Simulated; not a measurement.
**Ti in [Ar] 3d2 4s2: an all-electron calculation**

What are the levels of neutral titanium, how large are its shells, and how does its energy divide?

The numbers are computed with a radial shooting solver on a logarithmic mesh, Libxc functionals (non-relativistic Kohn-Sham, r2SCAN, spin-polarised, spherical densities, point nucleus; open shells are filled with parallel spins first), except any that are marked as measured or tabulated.

## (1) What is computed

| Quantity | Value |
| --- | --- |
| element | titanium (Z = 22) |
| charge | 0 |
| electrons | 22 |
| configuration | [Ar] 3d2 4s2 |

The outer shells:

Ti
```
[Ar] core
3d [↑ ][↑ ][  ][  ][  ]
4s [↑↓]
```

## (2) The run

Settings of this run:

```text
Z 22
configuration [Ar] 3d2 4s2 4p0 5s0
relativity non-relativistic
functional r2scan,r2scan
spin polarised
nucleus point
```

Q: Predict the outcome of this run.

**Answer**, as computed:

```
                        quantity                     value
                    total energy        -849.27632 hartree
exchange-correlation share of it                    4.93 %
                            −T/E                    0.9991
          highest occupied level        4s down, -4.211 eV
    most extended occupied level  4s down, <r> = 3.74 bohr
 radius at density 0.001 e/bohr³                 4.89 bohr
    maxima of the radial density                         3
         ionisation energy, NIST           6.828 (exp.) eV
```

What this shows: The radial density shows 3 maxima for 4 occupied principal shells; where shells overlap, one shows as a shoulder or not at all. The ratio −T/E is 0.9991; for a non-relativistic Coulomb system it is 1 up to the kinetic part of correlation. The top level binds by 4.211 eV, 62 % of the NIST ionisation energy of 6.828 eV; the potential of a semilocal functional falls off too fast, so its top eigenvalue is too shallow. Open shells are spherical and high-spin; term and fine-structure splittings are not resolved.

**Sources of the measured values.**

From NIST: ionisation energy of Ti 6.82812 eV.

Cost: the run behind this took 0.2 s of wall time on one thread (processor not recorded).
